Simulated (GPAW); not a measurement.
The system is YCuF5.

```
Y Cu F
1.0
    -2.11615    3.47550    4.03327
     2.11615   -3.47550    4.03327
     2.11615    3.47550   -4.03327
Y Cu F
1 1 5
Direct
  0.50000 0.50000 0.00000
  0.00000 0.00000 0.00000
  0.50000 0.00000 0.50000
  0.77434 0.77434 0.00000
  0.22565 0.22565 0.00000
  0.18689 0.50000 0.68689
  0.81311 0.50000 0.31311
```

The cell comes from a database or a generator and needn't be the stable form of this composition.

Base run:

| Property | Result |
| --- | --- |
| Program | GPAW 26.7.0 |
| Functional | PBE |
| Potentials or basis | GPAW PAW data sets (gpaw-data 1.2.1) |
| Cutoff | 600 eV |
| Basis | pw |
| k mesh | 5 × 5 × 5 |
| Occupations | fermi-dirac, width 0.05 eV |
| Spin | no spin polarisation |

Its results: pressure -0.5 GPa; largest force 0.313 eV/Å.

**Question.** After a change of settings the same cell gave: pressure -1.7 GPa; largest force 0.308 eV/Å. Which change was it?
A. cutoff from 600 eV to 800 eV
B. functional from PBE to LDA; potentials or basis from GPAW PAW data sets (gpaw-data 1.2.1) to the program's PAW data sets (release 1.2.1) made for this functional; cutoff from 600 eV to 800 eV
C. functional from PBE to PBEsol; potentials or basis from GPAW PAW data sets (gpaw-data 1.2.1) to PAW data sets generated in the run's folder for this functional; cutoff from 600 eV to 800 eV
D. functional from PBE to LDA; potentials or basis from GPAW PAW data sets (gpaw-data 1.2.1) to the program's PAW data sets (release 1.2.1) made for this functional

**Answer.** A.

Caveats: with this Cu data set, volumes or pressures lay over 1.5 % or 2 GPa off other programs in two to four cells of ten; an odd number of electrons without spin polarisation forces a metal; a magnetic or distorted state may lie lower; the run has no spin polarisation; the cutoff is short for stress and forces, so pressures can be off by a GPa or more (some runs).

Not every run made on this cell is shown here.

Wall-clock times with 7 atoms in the input: LDA single point, 3 min; PBE single point, 3 min; LDA band structure, 10 min; PBEsol band structure, 10 min; PBE band structure, 13 min. They ran on one thread of various Arm Neoverse and Intel Xeon processors. The times give a sense of scale, and aren't a controlled comparison. The hosts were shared with other jobs, which can slow a run.
